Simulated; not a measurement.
**CH₇AlBGaGe: single points with varied inputs**

Aim: run CH₇AlBGaGe under a spread of inputs, and see what each costs and gives.

The runs use an electronic-structure code, Gaussian basis; the settings change from run to run.

### Step 1. The relaxed structure

An earlier PBE0-D4 in a triple-zeta def2 set relaxation fixed the geometry.

SMILES `[GeH3][Ga]1[BH][CH2][AlH]1`, 12 atoms, charge 0, spin multiplicity 1.

Atoms are counted from 1 here; the program's logs count them from 0.

Bond lengths: Ge1–Ga2 2.428 Å, Ge1–H6 1.541 Å, Ge1–H7 1.540 Å, Ge1–H8 1.540 Å, Ga2–B3 2.106 Å, Ga2–Al5 2.499 Å, B3–C4 1.491 Å, B3–H9 1.197 Å, C4–Al5 2.042 Å, C4–H10 1.126 Å, C4–H11 1.087 Å, Al5–H12 1.591 Å. Angles: Ga2–Ge1–H6 109.8°, Ga2–Ge1–H7 110.1°, Ga2–Ge1–H8 113.7°, H6–Ge1–H7 107.4°, H6–Ge1–H8 107.8°, H7–Ge1–H8 107.8°, Ge1–Ga2–B3 149.2°, Ge1–Ga2–Al5 145.4°, B3–Ga2–Al5 64.9°, Ga2–B3–C4 107.4°, Ga2–B3–H9 128.1°, C4–B3–H9 121.6°, B3–C4–Al5 88.2°, B3–C4–H10 119.0°, B3–C4–H11 125.8°, Al5–C4–H10 74.5°, Al5–C4–H11 127.9°, H10–C4–H11 109.9° and more.

### Step 2. PBEsol/STO-3G

Set apart from the defaults: unrestricted orbitals, D3(BJ) with three-body dispersion, the search for lower states set to full.

File in.yaml:

```yaml
crystal:
  periodic: [false, false, false]
  atoms:
    - {symbol: Ge, position_ang: [-2.976916, -0.219922, -0.170269]}
    - {symbol: Ga, position_ang: [-0.598522, 0.122832, 0.178100]}
    - {symbol: B, position_ang: [1.199264, -0.476775, 1.095829]}
    - {symbol: C, position_ang: [2.262546, -0.453192, 0.050236]}
    - {symbol: Al, position_ang: [1.453386, 1.288080, -0.644233]}
    - {symbol: H, position_ang: [-3.737493, 1.093909, 0.093481]}
    - {symbol: H, position_ang: [-3.245933, -0.623703, -1.631995]}
    - {symbol: H, position_ang: [-3.584385, -1.305269, 0.737794]}
    - {symbol: H, position_ang: [1.466586, -0.482177, 2.262998]}
    - {symbol: H, position_ang: [1.980450, -0.658858, -1.020408]}
    - {symbol: H, position_ang: [3.312546, -0.685714, 0.206592]}
    - {symbol: H, position_ang: [2.468472, 2.400790, -1.158116]}
basis:
  gaussian: {orbitals: STO-3G}
magnetization: {spin_polarized: true, initial_magnetization: 0}
hamiltonian: {xc: {name: PBEsol}, dispersion: d3bjatm}
scf: {lower_state_search: full}
```

On the command line:

```
> dft run in.yaml --threads 2 --pin off --events-out ev --progress --plain --max-ram 22528MiB --backend cpu
```

The log of the run:

```text
Functional definition: PBEsol
  name "PBEsol"
  cite "Perdew et al., Phys. Rev. Lett. 100, 136406 (2008) doi:10.1103/PhysRevLett.100.136406"
  cite "Perdew, Burke & Ernzerhof, Phys. Rev. Lett. 77, 3865 (1996) doi:10.1103/PhysRevLett.77.3865"
  parent pbesol
  exchange = pbesol_x
  correlation = pbesol_c
681 factors; integrals over basis functions are off by at most 1.3e-4 eV
mean field evaluation 1: about -114626.7949 eV, gradient 2.1e2 eV
mean field evaluation 2: about -114626.7533 eV, gradient 2.1e2 eV
mean field evaluation 4: about -112079.7481 eV, gradient 2.7e2 eV
mean field evaluation 8: about -115238.8884 eV, gradient 9.8e1 eV
mean field evaluation 16: about -115822.0202 eV, gradient 5.5e0 eV
mean field evaluation 32: about -115822.6802 eV, gradient 6.3e-3 eV
mean field evaluation 64: about -115807.6186 eV, gradient 4.0e1 eV
mean field evaluation 96: about -115822.4388 eV, gradient 5.4e0 eV
mean field evaluation 128: about -115821.4946 eV, gradient 3.1e0 eV
mean field evaluation 160: about -115822.6340 eV, gradient 4.3e-1 eV
mean field evaluation 192: about -114774.2079 eV, gradient 3.6e2 eV
mean field evaluation 224: about -115822.6416 eV, gradient 1.9e0 eV
mean field -115822.68018250 eV, -4256.4049892744 hartree, gradient 2.1e-6 eV, S^2 0.531783; 11 other end points of the search recorded, 0 dependent functions left out
reference -115822.68021097 eV, -4256.4049903208 hartree; 47, 47 occupied and 15, 15 virtual orbitals, 681 factors
Total energy: -115822.80984847 eV, -4256.4097544109 hartree
```

It took 15 s on 2 threads of AMD EPYC 7R13, shared host.

⟨S²⟩ 0.532. The spin excess of 0.53 shows a contaminated determinant.

### Step 3. B2GP-PLYP/cc-pVDZ

Options: charge +1, multiplicity 2, relativity set to none.

Changes to in.yaml since step 2:

```diff
@@ -16,5 +16,6 @@
 basis:
-  gaussian: {orbitals: STO-3G}
-magnetization: {spin_polarized: true, initial_magnetization: 0}
-hamiltonian: {xc: {name: PBEsol}, dispersion: d3bjatm}
-scf: {lower_state_search: full}
+  gaussian: {orbitals: cc-pVDZ}
+total_charge: 1
+magnetization: {spin_polarized: true, initial_magnetization: 1}
+hamiltonian: {xc: {name: B2GP-PLYP}, pseudopotentials: {relativity: none}}
+output: {forces: true}
```

Launched as before.

The log of the run (excerpt; [...] marks lines left out):

```text
Functional definition: B2GP-PLYP
  name "B2GP-PLYP"
  cite "Karton, Tarnopolsky, Lamère, Schatz & Martin, J. Phys. Chem. A 112, 12868 (2008) doi:10.1021/jp801805p"
  cite "Becke, Phys. Rev. A 38, 3098 (1988) doi:10.1103/PhysRevA.38.3098"
  cite "Lee, Yang & Parr, Phys. Rev. B 37, 785 (1988) doi:10.1103/PhysRevB.37.785"
[...]
1392 factors; integrals over basis functions are off by at most 1.3e-3 eV
[...]
mean field -117266.89835386 eV, -4309.4790281459 hartree, gradient 7.5e-6 eV, S^2 0.765584; 2 other end points of the search recorded, 0 dependent functions left out
25 core orbitals not correlated: weight in the atoms' cores, before any rotation towards them, 1.000 or more for the frozen orbitals, at most 0.000 for the correlated occupied ones
reference -117266.89851136 eV, -4309.4790339338 hartree; 22, 21 occupied and 88, 89 virtual orbitals, 1392 factors
[...]
Atom 2 at     1.199264    -0.476775     1.095829 Å, force     1.384870     0.451422    -0.109448 eV/Å
Atom 3 at     2.262546    -0.453192     0.050236 Å, force    -0.352121    -0.357052    -0.329513 eV/Å
Atom 4 at     1.453386     1.288080    -0.644233 Å, force     1.762372     0.576437     0.213857 eV/Å
Atom 5 at    -3.737493     1.093909     0.093481 Å, force     0.252381    -0.008114     0.020183 eV/Å
Atom 6 at    -3.245933    -0.623703    -1.631995 Å, force     0.238049     0.044843     0.073382 eV/Å
Atom 7 at    -3.584385    -1.305269     0.737794 Å, force     0.333526     0.070891     0.020915 eV/Å
Atom 8 at     1.466586    -0.482177     2.262998 Å, force    -0.521899     0.081974     0.127059 eV/Å
Atom 9 at     1.980450    -0.658858    -1.020408 Å, force     0.089822    -0.039868    -0.099811 eV/Å
Atom 10 at     3.312546    -0.685714     0.206592 Å, force     0.243993    -0.164210     0.086793 eV/Å
Atom 11 at     2.468472     2.400790    -1.158116 Å, force    -0.543938    -0.019121    -0.103291 eV/Å
Dipole moment:     1.040453     0.350004    -0.191300 e Å
```

Run time: 30 s. Hardware: 2 threads of AMD EPYC 7R13, shared host; peak memory 0.94 GiB.

Largest force 1.997 eV/Å, ⟨S²⟩ 0.766.

### Step 4. PBE0/pcseg-2

Set apart from the defaults: charge +1, multiplicity 2, D4 dispersion.

Changes to in.yaml since step 3:

```diff
@@ -16,6 +16,6 @@
 basis:
-  gaussian: {orbitals: cc-pVDZ}
+  gaussian: {orbitals: pcseg-2}
 total_charge: 1
 magnetization: {spin_polarized: true, initial_magnetization: 1}
-hamiltonian: {xc: {name: B2GP-PLYP}, pseudopotentials: {relativity: none}}
+hamiltonian: {xc: {name: PBE0}, dispersion: d4}
 output: {forces: true}
```

On the command line:

```
> dft run in.yaml --threads 2 --pin off --events-out ev --progress --plain --max-ram 22528MiB --backend cuda --devices 0, --max-vram 18GiB
```

The log of the run (excerpt; [...] marks lines left out):

```text
Functional definition: PBE0
  name "PBE0"
  cite "Adamo & Barone, J. Chem. Phys. 110, 6158 (1999) doi:10.1063/1.478522"
  cite "Perdew, Burke & Ernzerhof, Phys. Rev. Lett. 77, 3865 (1996) doi:10.1103/PhysRevLett.77.3865"
  parent pbe
[...]
1775 factors; their error is unknown
[...]
mean field -117295.47509467 eV, -4310.5292040004 hartree, gradient 2.4e-5 eV, S^2 0.757676; 2 other end points of the search recorded, 0 dependent functions left out
[...]
reference -117295.47515093 eV, -4310.5292060680 hartree; 47, 46 occupied and 231, 232 virtual orbitals, 1775 factors
Total energy: -117295.70461621 eV, -4310.5376387616 hartree
Atom 0 at    -2.976916    -0.219922    -0.170269 Å, force    -0.818962    -0.044940    -0.185927 eV/Å
Atom 1 at    -0.598522     0.122832     0.178100 Å, force    -1.764708    -0.555676     0.305579 eV/Å
Atom 2 at     1.199264    -0.476775     1.095829 Å, force     1.591184     0.596892    -0.339623 eV/Å
Atom 3 at     2.262546    -0.453192     0.050236 Å, force    -0.522588    -0.153810    -0.241533 eV/Å
Atom 4 at     1.453386     1.288080    -0.644233 Å, force     1.724159     0.115927     0.411181 eV/Å
Atom 5 at    -3.737493     1.093909     0.093481 Å, force     0.253375    -0.006749     0.019903 eV/Å
Atom 6 at    -3.245933    -0.623703    -1.631995 Å, force     0.233393     0.046266     0.075873 eV/Å
Atom 7 at    -3.584385    -1.305269     0.737794 Å, force     0.326398     0.068917     0.020889 eV/Å
Atom 8 at     1.466586    -0.482177     2.262998 Å, force    -0.568139     0.065567    -0.042440 eV/Å
Atom 9 at     1.980450    -0.658858    -1.020408 Å, force     0.137039     0.001960     0.037739 eV/Å
Atom 10 at     3.312546    -0.685714     0.206592 Å, force    -0.057683    -0.105046     0.019615 eV/Å
Atom 11 at     2.468472     2.400790    -1.158116 Å, force    -0.533466    -0.029309    -0.081257 eV/Å
Dipole moment:     1.001225     0.337937    -0.191616 e Å
```

Run time: 6.5 s. Hardware: 1 × H100 (card shared with other runs) with 2 threads of AMD EPYC 7R13, shared host; peak host memory 1.1 GiB.

Largest force 1.875 eV/Å, ⟨S²⟩ 0.758.

### Step 5. B2PLYP/cc-pVTZ-DK

Options: atoms shaken by 0.15 Å, a grid of angular degree 23, the search for lower states set to off.

File in.yaml:

```yaml
crystal:
  periodic: [false, false, false]
  atoms:
    - {symbol: Ge, position_ang: [-3.134236, -0.140898, -0.166087]}
    - {symbol: Ga, position_ang: [-0.523265, 0.154662, 0.010949]}
    - {symbol: B, position_ang: [1.157199, -0.468612, 1.233964]}
    - {symbol: C, position_ang: [2.246633, -0.378630, -0.046072]}
    - {symbol: Al, position_ang: [1.137837, 1.142326, -0.612152]}
    - {symbol: H, position_ang: [-3.880443, 1.248892, 0.168081]}
    - {symbol: H, position_ang: [-3.206123, -0.740520, -1.526994]}
    - {symbol: H, position_ang: [-3.715918, -1.423111, 0.696276]}
    - {symbol: H, position_ang: [1.397816, -0.261735, 2.783355]}
    - {symbol: H, position_ang: [1.775763, -0.718623, -0.883865]}
    - {symbol: H, position_ang: [3.606758, -0.580607, 0.156140]}
    - {symbol: H, position_ang: [2.441491, 2.552325, -1.210164]}
basis:
  gaussian: {orbitals: cc-pVTZ-DK, final_grid: {core_spheres: 8, valence_spheres: 7, degree: 23}}
hamiltonian: {xc: {name: B2PLYP}}
scf: {lower_state_search: off}
```

Launched as before.

The log of the run (excerpt; [...] marks lines left out):

```text
Functional definition: B2PLYP
  name "B2PLYP"
  cite "Grimme, J. Chem. Phys. 124, 034108 (2006) doi:10.1063/1.2148954"
  cite "Becke, Phys. Rev. A 38, 3098 (1988) doi:10.1103/PhysRevA.38.3098"
  cite "Lee, Yang & Parr, Phys. Rev. B 37, 785 (1988) doi:10.1103/PhysRevB.37.785"
[...]
1660 factors; integrals over basis functions are off by at most 8.6e-4 eV
[...]
mean field -118404.61387878 eV, -4351.2893025152 hartree, gradient 3.6e-6 eV, S^2 0.000000; 0 other end points of the search recorded, 0 dependent functions left out
25 core orbitals not correlated: weight in the atoms' cores, before any rotation towards them, 1.000 or more for the frozen orbitals, at most 0.000 for the correlated occupied ones
reference -118404.61411140 eV, -4351.2893110640 hartree; 22, 22 occupied and 231, 231 virtual orbitals, 1660 factors
second order -25.25533606 eV of doubles, -0.00000000 eV of singles
Total energy: -118411.43305214 eV, -4351.5399025140 hartree
Relativity: scalar
Checks for a lower state left out: stability, starts, cluster_reference, orbital_swaps, neighbouring_geometries, increment
```

Run time: 3.6 s. Hardware: 1 × H100 (card shared with other runs) with 2 threads of AMD EPYC 7R13, shared host; peak host memory 1.2 GiB.

### Step 6. PBE/aug-pcseg-2

This run has coordinates scaled by 1.05, finite nuclei.

File in.yaml:

```yaml
crystal:
  periodic: [false, false, false]
  atoms:
    - {symbol: Ge, position_ang: [-3.125761, -0.230918, -0.178782]}
    - {symbol: Ga, position_ang: [-0.628448, 0.128974, 0.187005]}
    - {symbol: B, position_ang: [1.259227, -0.500614, 1.150621]}
    - {symbol: C, position_ang: [2.375673, -0.475852, 0.052747]}
    - {symbol: Al, position_ang: [1.526055, 1.352484, -0.676445]}
    - {symbol: H, position_ang: [-3.924368, 1.148604, 0.098155]}
    - {symbol: H, position_ang: [-3.408230, -0.654888, -1.713595]}
    - {symbol: H, position_ang: [-3.763604, -1.370532, 0.774684]}
    - {symbol: H, position_ang: [1.539915, -0.506286, 2.376148]}
    - {symbol: H, position_ang: [2.079472, -0.691801, -1.071428]}
    - {symbol: H, position_ang: [3.478173, -0.720000, 0.216922]}
    - {symbol: H, position_ang: [2.591896, 2.520829, -1.216022]}
basis:
  gaussian: {orbitals: aug-pcseg-2, nuclear_model: gaussian}
hamiltonian: {xc: {name: PBE}}
```

The command is unchanged.

The log of the run:

```text
Functional definition: PBE
  name "PBE"
  cite "Perdew, Burke & Ernzerhof, Phys. Rev. Lett. 77, 3865 (1996) doi:10.1103/PhysRevLett.77.3865"
  parent pbe
  parameter kappa = 0.804
  parameter beta = 0.06672455060314922
  exchange = pbe_x(kappa = kappa, mu = beta*pi^2/3)
  correlation = pbe_c(beta = beta)
2016 factors; their error is unknown
mean field evaluation 1: about -117278.7059 eV, gradient 8.8e1 eV
mean field evaluation 2: about -117082.6263 eV, gradient 1.9e2 eV
mean field evaluation 4: about -117295.4946 eV, gradient 2.8e1 eV
mean field evaluation 8: about -117299.0958 eV, gradient 8.0e-1 eV
mean field evaluation 16: about -117299.0375 eV, gradient 2.4e-3 eV
mean field -117299.03750517 eV, -4310.6601201718 hartree, gradient 7.7e-5 eV, S^2 0.000000; 0 other end points of the search recorded, 0 dependent functions left out
reference -117299.03759320 eV, -4310.6601234067 hartree; 47, 47 occupied and 374, 374 virtual orbitals, 2016 factors
Total energy: -117299.03759320 eV, -4310.6601234067 hartree
```

Wall time 3.6 s (1 × H100 (card shared with other runs) with 2 threads of AMD EPYC 7R13, shared host); peak host memory 0.95 GiB.

[end of part 1 of 2]
